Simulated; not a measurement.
# SnO2: Nb on a Sn site, part 2 of 4

What does Nb on a Sn site do to the electrons of SnO2? The defect is relaxed in a supercell and its densities are compared with the perfect crystal's.

DFT PBE, scalar-relativistic, plane waves, PAW. Earlier steps stand in the parts before.

## Step 3: Relaxing the defect cell

Atoms within 3.2 Å of the site are nudged at random by about 0.03 Å and given small starting moments, so that symmetry and spin can break.

input.yaml: that of step 2 with these lines changed.

```diff
@@ -6,3 +6,3 @@
   atoms:
-    - { symbol: Sn, position: [0.75, 0.25, 0.75] }
+    - { symbol: Nb, position: [0.7465406591, 0.2434976656, 0.7490566936], spin: 0.5 }
     - { symbol: Sn, position: [0.0, 0.5, 0.5] }
@@ -22,4 +22,4 @@
     - { symbol: Sn, position: [0.25, 0.25, 0.25] }
-    - { symbol: O, position: [0.766516, 0.087557, 0.927036] }
-    - { symbol: O, position: [0.016516, 0.337557, 0.677036] }
+    - { symbol: O, position: [0.7729782112, 0.0871407032, 0.9280878959], spin: 0.5 }
+    - { symbol: O, position: [0.0150234901, 0.3463259947, 0.6764995284], spin: 0.5 }
     - { symbol: O, position: [0.266516, 0.587557, 0.927036] }
@@ -30,3 +30,3 @@
     - { symbol: O, position: [0.016516, 0.337557, 0.177036] }
-    - { symbol: O, position: [0.837558, 0.016515, 0.677036] }
+    - { symbol: O, position: [0.8349795614, 0.0186902613, 0.6762281267], spin: 0.5 }
     - { symbol: O, position: [0.087558, 0.266515, 0.427036] }
@@ -38,3 +38,3 @@
     - { symbol: O, position: [0.087558, 0.266515, 0.927036] }
-    - { symbol: O, position: [0.662442, 0.483485, 0.822964] }
+    - { symbol: O, position: [0.6630196765, 0.4835990884, 0.8240481409], spin: 0.5 }
     - { symbol: O, position: [0.912442, 0.733485, 0.572964] }
@@ -46,4 +46,4 @@
     - { symbol: O, position: [0.912442, 0.733485, 0.072964] }
-    - { symbol: O, position: [0.483484, 0.162443, 0.822964] }
-    - { symbol: O, position: [0.733484, 0.412443, 0.572964] }
+    - { symbol: O, position: [0.4895459158, 0.1647163223, 0.8222334754], spin: 0.5 }
+    - { symbol: O, position: [0.7355205151, 0.4111339872, 0.5674386266], spin: 0.5 }
     - { symbol: O, position: [0.983485, 0.662443, 0.822964] }
@@ -54,2 +54,4 @@
     - { symbol: O, position: [0.733485, 0.412443, 0.072964] }
+magnetization:
+  spin_polarized: true
 basis:
@@ -67,5 +69,10 @@
   stress: false
-  eigenvalues: true
+  eigenvalues: false
   bader: false
-  write_density: true
+  write_density: false
   volumetric_format: npy
+  populations: true
+relax:
+  adjacent_minimum: "off"
+  max_steps: 30
+  f_tol: 0.05
```

Started as:

```
$ dft run input.yaml --threads 4 --pin off --max-ram 10240MiB --backend cpu --events-out ev --progress --plain --runs-dir out
```

The program printed:

```text
settings of this run that can trade accuracy for cost: output.eigenvalues: false. Do not mix this run's numbers with those of runs without the same settings; the input reference describes each key
Warning: RAYON_NUM_THREADS=4 ignored (pool sized by the plan → 4); use --threads N
Engine: dft, x86_64-unknown-linux-gnu
Pseudopotentials: kind: paw
Pseudopotential: Nb, paw, valence charge 13, recommended cutoff 420 eV (normal), Nb.paw
Pseudopotential: Sn, paw, valence charge 14, recommended cutoff 420 eV (normal), Sn.paw
Pseudopotential: O, paw, valence charge 6, recommended cutoff 420 eV (normal), O.paw
Functional definition: PBE
  parameter kappa = 0.804
  parameter beta = 0.06672455060314922
  exchange = pbe_x(kappa = kappa, mu = beta*pi^2/3)
  correlation = pbe_c(beta = beta)
Crystal: 48 atoms, lattice volume = 604.135 Å³
Basis set: ecut = 420 eV, 11813 PW (Γ), exchange–correlation on 108×108×160 points (8 copies of the dense FFT grid, shifted against one another)
Bands: 258, of which v1, the nominal top of the filled ones, is band 208 counted from 1 (207 counted from 0)
Symmetry: 1 space group operations
Space group: P1 (ITA 1), of the structure as read, at distance tolerance 8.5e-5 Å
Magnetic group: BNS 1.1 (UNI 1), of the structure as read, at distance tolerance 8.5e-5 Å
k-points: 4
Non-local potential: Nb, projectors of the file, l = 0: 3, l = 1: 2, l = 2: 2, l = 3: 1
Non-local potential: Sn, projectors of the file, l = 0: 2, l = 1: 2, l = 2: 2, l = 3: 2
Non-local potential: O, projectors of the file, l = 0: 2, l = 1: 2, l = 2: 1
PAW form: soft (Blöchl's): semilocal exchange-correlation on the pseudo side does not see the compensation charge
PAW one-centre angular grid: Nb, 590 points (default); XC on 64 Gauss nodes
PAW one-centre angular grid: Sn, 590 points (default); XC on 64 Gauss nodes
PAW one-centre angular grid: O, 110 points (default); XC on 64 Gauss nodes
Initial density: superposition of atomic densities (chi_scale 0.1, normalization cell, long waves kept (reshape's long-wave potential 0.16 eV rms))
Starting moments: Σ|m| = 3.5 μB on 7 of 48 sites
Initial wavefunctions: pseudopotential atomic-orbital guess
Functional: x = pbe(κ = 0.804, μ = 0.2195149727645171), c = pbe(β = 0.06672455060314922)
SCF iter   1: F=—  HF=-113068.877591 eV  |F-HF|=—  |Δ(HF+E_count)|=         —  Δρ=4.25e-2 (↑4.25e-2 ↓4.10e-2)  dr2=2.83e1  dr2_m=8.75e-1  M=0.500 μB ∫|m|=1.036 μB  β_m=0.30  ethr=3.10e-3  ⟨swp⟩=5.0  Hψ=7649  notcnv=0  defer=124
Mixer restart at iter 1: flushing history
preconditioner: auto → Kerker (q_TF=auto, 2.563 Å⁻¹)  [metal: Δε(μ)=0.033 eV  Ē_g=19.168 eV  σ=0.050 eV  W_gap=0.35  n_scr=170 (ndim 8)  ℏωp=30.5 eV  f_vac=0.000  D(μ)=7.31/eV (n_scr^D=32)]
spin=Collinear: Kerker preconditioning applied to the charge; magnetization (m = ρ↑ − ρ↓) channel mixes plain (no charge-response kernel on spin).
SCF iter   2: F=—  HF=-113068.130534 eV  |F-HF|=—  |Δ(HF+E_count)|=   7.47e-1  Δρ=2.94e-2 (↑2.82e-2 ↓2.94e-2)  dr2=1.20e1  dr2_m=5.10e-1  M=0.500 μB ∫|m|=0.864 μB  β_m=0.56  ethr=3.10e-3  ⟨swp⟩=2.0  Hψ=2430  notcnv=0  defer=347
SCF iter   3: F=—  HF=-113073.666486 eV  |F-HF|=—  |Δ(HF+E_count)|=    5.54e0  Δρ=1.04e-2 (↑8.49e-3 ↓1.04e-2)  dr2=1.68e0  dr2_m=4.76e-2  M=0.500 μB ∫|m|=0.603 μB  β_m=0.75  ethr=2.90e-3  ⟨swp⟩=2.8  Hψ=3508  notcnv=0  defer=348
SCF iter   4: F=—  HF=-113074.263179 eV  |F-HF|=—  |Δ(HF+E_count)|=   5.97e-1  Δρ=3.04e-3 (↑3.04e-3 ↓2.90e-3)  dr2=2.01e-1  dr2_m=7.29e-4  M=0.500 μB ∫|m|=0.560 μB  β_m=0.87  ethr=4.05e-4  ⟨swp⟩=3.0  Hψ=4127  notcnv=0  defer=348
SCF iter   5: F=—  HF=-113074.354196 eV  |F-HF|=—  |Δ(HF+E_count)|=         —  Δρ=1.66e-3 (↑1.66e-3 ↓1.61e-3)  dr2=7.88e-2  dr2_m=1.82e-4  M=0.500 μB ∫|m|=0.595 μB  β_m=0.87  ethr=4.84e-5  ⟨swp⟩=2.0  Hψ=3818  notcnv=0  defer=348
SCF iter   6: F=—  HF=-113074.365156 eV  |F-HF|=—  |Δ(HF+E_count)|=   1.10e-2  Δρ=1.05e-3 (↑1.05e-3 ↓1.04e-3)  dr2=3.85e-2  dr2_m=5.09e-6  M=0.500 μB ∫|m|=0.604 μB  β_m=0.81  ethr=1.90e-5  ⟨swp⟩=2.1  Hψ=3058  notcnv=0  defer=348
SCF iter   7: F=—  HF=-113074.361155 eV  |F-HF|=—  |Δ(HF+E_count)|=   4.00e-3  Δρ=3.36e-4 (↑3.36e-4 ↓3.36e-4)  dr2=1.40e-2  dr2_m=2.41e-6  M=0.500 μB ∫|m|=0.604 μB  β_m=0.90  ethr=9.28e-6  ⟨swp⟩=2.0  Hψ=2558  notcnv=0  defer=348
SCF iter   8: F=—  HF=-113074.360855 eV  |F-HF|=—  |Δ(HF+E_count)|=   3.00e-4  Δρ=2.99e-4 (↑2.91e-4 ↓2.99e-4)  dr2=5.72e-3  dr2_m=7.33e-7  M=0.500 μB ∫|m|=0.604 μB  β_m=0.80  ethr=3.36e-6  ⟨swp⟩=2.1  Hψ=2772  notcnv=0  defer=348
SCF iter   9: F=—  HF=-113074.360154 eV  |F-HF|=—  |Δ(HF+E_count)|=   7.01e-4  Δρ=1.21e-4 (↑1.21e-4 ↓1.16e-4)  dr2=1.99e-3  dr2_m=3.30e-7  M=0.500 μB ∫|m|=0.605 μB  β_m=0.89  ethr=1.38e-6  ⟨swp⟩=1.9  Hψ=2332  notcnv=0  defer=348
SCF iter  10: F=—  HF=-113074.359895 eV  |F-HF|=—  |Δ(HF+E_count)|=   2.59e-4  Δρ=1.09e-4 (↑1.09e-4 ↓1.09e-4)  dr2=1.12e-3  dr2_m=1.10e-7  M=0.500 μB ∫|m|=0.604 μB  β_m=0.83  ethr=4.80e-7  ⟨swp⟩=2.0  Hψ=3155  notcnv=0  defer=348
SCF iter  11: F=—  HF=-113074.359740 eV  |F-HF|=—  |Δ(HF+E_count)|=   1.55e-4  Δρ=4.54e-5 (↑4.54e-5 ↓4.13e-5)  dr2=3.23e-4  dr2_m=3.85e-7  M=0.500 μB ∫|m|=0.604 μB  β_m=0.92  ethr=2.69e-7  ⟨swp⟩=1.8  Hψ=2072  notcnv=0  defer=348
SCF iter  12: F=—  HF=-113074.359709 eV  |F-HF|=—  |Δ(HF+E_count)|=   3.09e-5  Δρ=4.07e-5 (↑4.04e-5 ↓4.07e-5)  dr2=1.09e-4  dr2_m=2.16e-8  M=0.500 μB ∫|m|=0.604 μB  β_m=0.91  ethr=7.79e-8  ⟨swp⟩=2.5  Hψ=3725  notcnv=0  defer=348
SCF iter  13: F=-113074.359663 eV  HF=-113074.359699 eV  |F-HF|=3.60e-5  |Δ(HF+E_count)|=   1.01e-5  Δρ=3.25e-5 (↑3.25e-5 ↓3.18e-5)  dr2=4.47e-5  dr2_m=1.98e-8  M=0.500 μB ∫|m|=0.604 μB  ethr=1.51e-8  ⟨swp⟩=2.0  Hψ=5464  notcnv=0
SCF 1 converged in 13 iterations: F = -113074.359663 eV  dr2 = 4.47e-5
relax step   1: F+E_penalty+E_count = -113074.35966268 eV  Δ(F+E_penalty+E_count) = +0.000e0 eV  max|allowed force component| = 1.500e0 eV/Å  Δτ_max = 0.0000 Å  (13 SCF iters, dr2 threshold 6.25e-5 eV, accepted)
[... 14 lines left out ...]
relax step   2: F+E_penalty+E_count = -113074.79979815 eV  Δ(F+E_penalty+E_count) = -4.401e-1 eV  max|allowed force component| = 2.588e-1 eV/Å  Δτ_max = 0.1271 Å  (7 SCF iters, dr2 threshold 1.00e-4 eV, accepted)
[... 10 lines left out ...]
relax step   3: F+E_penalty+E_count = -113074.84847599 eV  Δ(F+E_penalty+E_count) = -4.868e-2 eV  max|allowed force component| = 1.949e-1 eV/Å  Δτ_max = 0.0541 Å  (7 SCF iters, dr2 threshold 4.19e-6 eV, accepted)
[... 12 lines left out ...]
relax step   4: F+E_penalty+E_count = -113074.88317542 eV  Δ(F+E_penalty+E_count) = -3.470e-2 eV  max|allowed force component| = 2.415e-2 eV/Å  Δτ_max = 0.0430 Å  (9 SCF iters, accepted)
SCF converged after 9 iterations
Magnetization: 0.5000 μB (207.7500 up, 207.2500 down)
Absolute magnetization: 0.5955 μB (∫|ρ↑−ρ↓|, with the PAW one-centre terms)
Spin contamination: 0.0017 ħ² per cell (⟨S²⟩ above its minimum at these occupations)
Per-site moments (μB) at R_I (Å): [(0.20934314945065752, 0.8368843860178973), (0.008404796976965447, 0.8600605073833267), (0.0002881523454939572, 0.8613185934295597), (0.0003998564434469968, 0.8621423644148318), (0.008447862387899064, 0.8602992594962132), (0.00016907359032549375, 0.861565058982231), (0.00019185971354753218, 0.8627882428588411), (0.0001696029608751863, 0.8619391351611748), (0.0020947579686733347, 0.8612480085771661), (0.005160052185710459, 0.8606488961469083), (0.0003292347936793841, 0.8608385400467219), (0.0020876310868073317, 0.8610433901116886), (8.780064400626012e-5, 0.8619158291553219), (0.00013209643282763414, 0.8576286812382894), (0.00032708203701048736, 0.860487934536293), (0.0002823376296991901, 0.8616204109103776), (-0.005821585196282306, 0.8373933247861115), (-0.0059552558627902165, 0.8368843860178973), (0.00048526954535119, 0.8613185934295597), (0.0031884605160721296, 0.8600605073833267), (0.002505329787447588, 0.8603414958674684), (0.00023595728060767627, 0.8600634073999771), (0.00023350004384801204, 0.8606263096323149), (0.0009460827261734982, 0.8619391351611748), (-0.004366234434659443, 0.8417426156604096), (0.0047168432843266135, 0.8606606278175843), (0.002257833166867447, 0.8606488961469083), (0.0006814874238493334, 0.8608385400467219), (0.0037645015591304416, 0.8576286812382894), (0.0011653386081517583, 0.8615481870922894), (0.00099832166076212, 0.8612480085771661), (0.002259068856041829, 0.8606810905206899), (-0.004335110876760907, 0.8422515518171888), (0.003758143528588601, 0.8578649683902305), (0.002245491611609873, 0.8607732656008803), (0.0006798270548724296, 0.860487934536293), (0.00473028693887912, 0.8606011686207293), (0.0022628938769977385, 0.8607372846146266), (0.000995487785847867, 0.8610433901116886), (0.001167241656605839, 0.8617998345963396), (-0.005971361108906561, 0.8369692890525509), (-0.005820274289660313, 0.8373834366990472), (0.00023394530007322164, 0.8601559749082799), (0.0024943894661380315, 0.8607944947121686), (0.0032035038013486887, 0.8602992594962132), (0.000482466869026189, 0.8613822717224839), (0.0009481881837493444, 0.861565058982231), (0.00023562526604913392, 0.8611128009182677)]
Free energy (F): -113074.883175 eV
Harris-Foulkes:  -113074.883175 eV  (|F-HF|=1.81e-8)
Internal energy: -113074.873483 eV  (E = F + TS)
E sigma→0 (E₀):  -113074.878329 eV
Entropy (-TS):   -0.009692 eV (-0.202 meV/atom)
Fermi energy:    11.003549 eV
--- Per-component energies (eV) ---
  E_band       = -1318.788940
  E_kinetic    = 8826.646339
  E_local      = -23821.989602  (includes V_loc(G=0)·N_el)
  E_nonlocal   = 1212.368132
  E_hartree    = 11957.565478
  E_xc         = -8225.126653
  E_vxc        = -4616.365984  (∫ρ·V_xc dr)
  E_paw        = -70342.844071  (= ΣΔE_a)
  E_vpaw       = -6834.653309  (= ΣTr[D̂ρ^β])
  E_aug_tail   = 0.078760  (compensation charges beyond the density's cutoff)
  E_ewald      = -32681.571865
  E_smearing   = -0.009692  (= −TS)
  E_closure    = 0.000000  (closes the sum)
  Σ components = -113074.883175   (vs F -113074.883175, Δ=0.00e0)
--- Forces (eV/Å), atoms counted from 1 ---
  atom   1  Nb     0.00586931     0.00604178    -0.00154763
  atom   2  Sn     0.02201986     0.01433852    -0.00840685
  atom   3  Sn     0.01186582     0.00034252     0.00540192
  atom   4  Sn    -0.00489263     0.00408870    -0.00013852
  atom   5  Sn    -0.00839626     0.00565638     0.01977275
  atom   6  Sn     0.00152834     0.00183727     0.00975966
  atom   7  Sn    -0.00278396    -0.00367234    -0.00838489
  atom   8  Sn     0.00766666    -0.00260947    -0.00664472
  atom   9  Sn     0.00074539    -0.00081676     0.00312010
  atom  10  Sn     0.00136450     0.00067389    -0.00096144
  atom  11  Sn    -0.00677762    -0.00976985    -0.00771284
  atom  12  Sn    -0.00096499    -0.00055404    -0.00350334
  atom  13  Sn    -0.00807607    -0.00194489    -0.01007668
  atom  14  Sn     0.00100181    -0.00816964     0.01396441
  atom  15  Sn     0.00333835     0.00632078    -0.00741347
  atom  16  Sn    -0.00013864    -0.00492270    -0.00685336
  atom  17  O     -0.00636834     0.01349011    -0.00823303
  atom  18  O     -0.01531764     0.00584054    -0.01138457
  atom  19  O     -0.00657200    -0.01279441     0.00939060
  atom  20  O      0.00065410    -0.00762561    -0.00629819
  atom  21  O     -0.00045606    -0.00804249    -0.00005200
  atom  22  O     -0.00132284    -0.00317927     0.00099552
  atom  23  O      0.00869181    -0.00628400    -0.00163388
  atom  24  O      0.00484002    -0.00469294     0.00013995
  atom  25  O      0.01378550     0.01230641    -0.00401195
  atom  26  O     -0.00486520     0.01880497     0.00203322
  atom  27  O      0.00555325     0.01681629    -0.00235273
  atom  28  O      0.00784789     0.00738291     0.00728308
  atom  29  O     -0.00219718     0.01002403    -0.00099365
  atom  30  O      0.00977011     0.00320242     0.00062569
  atom  31  O      0.00134967     0.00337972     0.00051606
  atom  32  O      0.00489493     0.00224714    -0.00844606
  atom  33  O     -0.00854231    -0.01487019     0.00491112
  atom  34  O      0.00365378    -0.00729836     0.00237429
  atom  35  O      0.00053891    -0.01833355    -0.01363630
  atom  36  O      0.00127609    -0.01073884     0.00886546
  atom  37  O      0.00533809    -0.00933066     0.00347093
  atom  38  O     -0.00273575     0.00143741    -0.00099583
  atom  39  O     -0.00262662    -0.00441969     0.00702196
  atom  40  O     -0.00382953    -0.00439564     0.00403411
  atom  41  O      0.00272698    -0.02249758     0.00215897
  atom  42  O     -0.00304709    -0.01486973     0.00443886
  atom  43  O     -0.02414533     0.01066720    -0.00696809
  atom  44  O      0.00112350     0.00907986    -0.00188425
  atom  45  O     -0.00386697     0.00145080     0.00092782
  atom  46  O     -0.01070687     0.00083653     0.00259626
  atom  47  O      0.00372864     0.00733689     0.00918396
  atom  48  O     -0.00250288     0.01821938     0.00553116
  max |Σ_I F_I| component: 4.05e-5 eV/Å
--- Relaxed structure (4 steps of the walk, 4 accepted, 0 SCFs on fresh bases) ---
  F+E_penalty+E_count = -113074.88317542 eV   max|allowed force component| = 2.415e-2 eV/Å
  atoms:
    - { symbol: Nb, position: [0.7501994423474581, 0.2500897654717346, 0.7498123250779801] }
    - { symbol: Sn, position: [0.0004931524382272567, 0.5007407800896172, 0.49919387846189855] }
    - { symbol: Sn, position: [0.25004548445845004, 0.7501668992922763, 0.7499366562369737] }
    - { symbol: Sn, position: [0.2501077023683743, 0.7501111746796721, 0.24983455673375207] }
    - { symbol: Sn, position: [0.50004923142628, -0.0005857119533818067, 0.000591434352069542] }
    - { symbol: Sn, position: [0.49949845107362445, -0.00027951649911250875, 0.49975628726098464] }
    - { symbol: Sn, position: [0.7501224688886913, 0.2501185452880269, 0.24988132495157486] }
    - { symbol: Sn, position: [0.000668832743347586, 0.5005042360204601, 6.184196352881921e-5] }
    - { symbol: Sn, position: [0.0010508895927442779, 0.0006722527844780344, -0.00015202343168774462] }
    - { symbol: Sn, position: [0.2502259186178561, 0.25030202512677485, 0.7498245232130971] }
    - { symbol: Sn, position: [0.5000779697506978, 0.5002696411616827, 0.00026018756201093285] }
    - { symbol: Sn, position: [0.49936413903871996, 0.49976002249210055, 0.49980628070516336] }
    - { symbol: Sn, position: [0.7501738170499525, 0.7501365026855847, 0.2498000682760282] }
    - { symbol: Sn, position: [0.750001655781261, 0.7500461979753124, 0.7499028237976411] }
    - { symbol: Sn, position: [0.00014834350635103966, -0.00011825792787509282, 0.49946729808007645] }
    - { symbol: Sn, position: [0.2501475793030341, 0.2501130064925434, 0.24990655152632513] }
    - { symbol: O, position: [0.7715436345784157, 0.08447436208368797, 0.9185466961167232] }
    - { symbol: O, position: [0.011845595493758188, 0.32633292223565485, 0.6773885439669296] }
    - { symbol: O, position: [0.2704389371102573, 0.5795319331089392, 0.9237239410193825] }
    - { symbol: O, position: [0.26876302213113507, 0.5807065016117389, 0.42449826234123045] }
    - { symbol: O, position: [0.5195921435702313, 0.8291964969969177, 0.1744025499957876] }
    - { symbol: O, position: [0.519959077724316, 0.8292992757937033, 0.6746331082887117] }
    - { symbol: O, position: [0.76877822171674, 0.08011589031459812, 0.4254003356361089] }
    - { symbol: O, position: [0.019172050583688375, 0.33042634001248256, 0.17452412283398328] }
    - { symbol: O, position: [0.8274354999663156, 0.02502910521904722, 0.676052279647479] }
    - { symbol: O, position: [0.07918966925431767, 0.2690123236668398, 0.425438753550752] }
    - { symbol: O, position: [0.3282677280441771, 0.5193830143806242, 0.6740449612319903] }
    - { symbol: O, position: [0.3302573406046236, 0.5188140054055099, 0.1744979852849764] }
    - { symbol: O, position: [0.5809629339553913, 0.7691780034727137, 0.9234043358242927] }
    - { symbol: O, position: [0.5808952911693406, 0.7679854117808417, 0.42530235119562376] }
    - { symbol: O, position: [0.8289828425742919, 0.020053484944388994, 0.17342491493723952] }
    - { symbol: O, position: [0.08232661625724758, 0.26937104560498826, 0.9244237344620481] }
    - { symbol: O, position: [0.6727052716421056, 0.4751142082960993, 0.823788102985237] }
    - { symbol: O, position: [0.9192545675483957, 0.730969253719027, 0.5763863664088639] }
    - { symbol: O, position: [0.1722887492770379, 0.981134413998503, 0.8255632451776093] }
    - { symbol: O, position: [0.1700730472233764, 0.9813127732225364, 0.32535267909185284] }
    - { symbol: O, position: [0.42138029400108024, 0.23100537185678932, 0.07446904513009117] }
    - { symbol: O, position: [0.4182026351041642, 0.23096245731957205, 0.5752830975393504] }
    - { symbol: O, position: [0.6712255586702279, 0.48022121381853955, 0.32625647362072285] }
    - { symbol: O, position: [0.9194850568661144, 0.7323710407462045, 0.0743556502015475] }
    - { symbol: O, position: [0.48842759160512694, 0.17412277589692465, 0.8222974141468712] }
    - { symbol: O, position: [0.7289034928896123, 0.41562832363620306, 0.5810503963754187] }
    - { symbol: O, position: [0.980349488913579, 0.6702875817207096, 0.8248754425608674] }
    - { symbol: O, position: [0.9807322317452085, 0.6709083255687451, 0.32529417494883534] }
    - { symbol: O, position: [0.23159275458921458, 0.919690856062181, 0.07516433870929529] }
    - { symbol: O, position: [0.22955163570264345, 0.9206364355049746, 0.5761082366635124] }
    - { symbol: O, position: [0.48108204848353664, 0.16983147392812173, 0.3253831313399996] }
    - { symbol: O, position: [0.7315729218192588, 0.4199498375922981, 0.0743738014992491] }
--- Löwdin populations: 48 sites ---
  site symbol       q [e]    m [muB]
     0     Nb     11.4510     0.3972
     1     Sn     12.3113     0.0288
     2     Sn     12.2979     0.0011
     3     Sn     12.2965     0.0012
     4     Sn     12.3115     0.0289
     5     Sn     12.2982     0.0006
     6     Sn     12.2994     0.0005
     7     Sn     12.2983     0.0006
     8     Sn     12.3030     0.0067
     9     Sn     12.3106     0.0154
    10     Sn     12.2989     0.0012
    11     Sn     12.3026     0.0066
    12     Sn     12.2977     0.0007
    13     Sn     12.2984     0.0009
    14     Sn     12.2986     0.0012
    15     Sn     12.2981     0.0005
    16      O      6.7214    -0.0083
    17      O      6.7223    -0.0084
    18      O      6.7947     0.0005
    19      O      6.7962     0.0030
    20      O      6.7946     0.0024
    21      O      6.7961     0.0002
    22      O      6.7954     0.0002
    23      O      6.7945     0.0010
    24      O      6.7318    -0.0055
    25      O      6.7940     0.0046
    26      O      6.7954     0.0023
    27      O      6.7954     0.0007
    28      O      6.7914     0.0037
    29      O      6.7953     0.0012
    30      O      6.7941     0.0010
    31      O      6.7943     0.0023
    32      O      6.7323    -0.0055
    33      O      6.7914     0.0037
    34      O      6.7955     0.0023
    35      O      6.7955     0.0007
    36      O      6.7939     0.0046
    37      O      6.7943     0.0023
    38      O      6.7941     0.0010
    39      O      6.7954     0.0012
    40      O      6.7224    -0.0085
    41      O      6.7213    -0.0083
    42      O      6.7961     0.0002
    43      O      6.7945     0.0024
    44      O      6.7962     0.0030
    45      O      6.7947     0.0005
    46      O      6.7945     0.0010
    47      O      6.7954     0.0002
  spilling = 0.004852 (of n_electrons = 415.000000)
settings of this run that can trade accuracy for cost: output.eigenvalues: false. Do not mix this run's numbers with those of runs without the same settings; the input reference describes each key
```

It took 1.9 min on 4 threads of AMD EPYC 7R43 (Zen 3), shared host; peak memory 3.3 GiB.

```csv
step,energy from step 1 (eV),largest force component (eV/Å)
1,0.000,1.500
2,-0.440,0.259
3,-0.489,0.195
4,-0.524,0.024
```

(Part 2 of 4 ends here.)
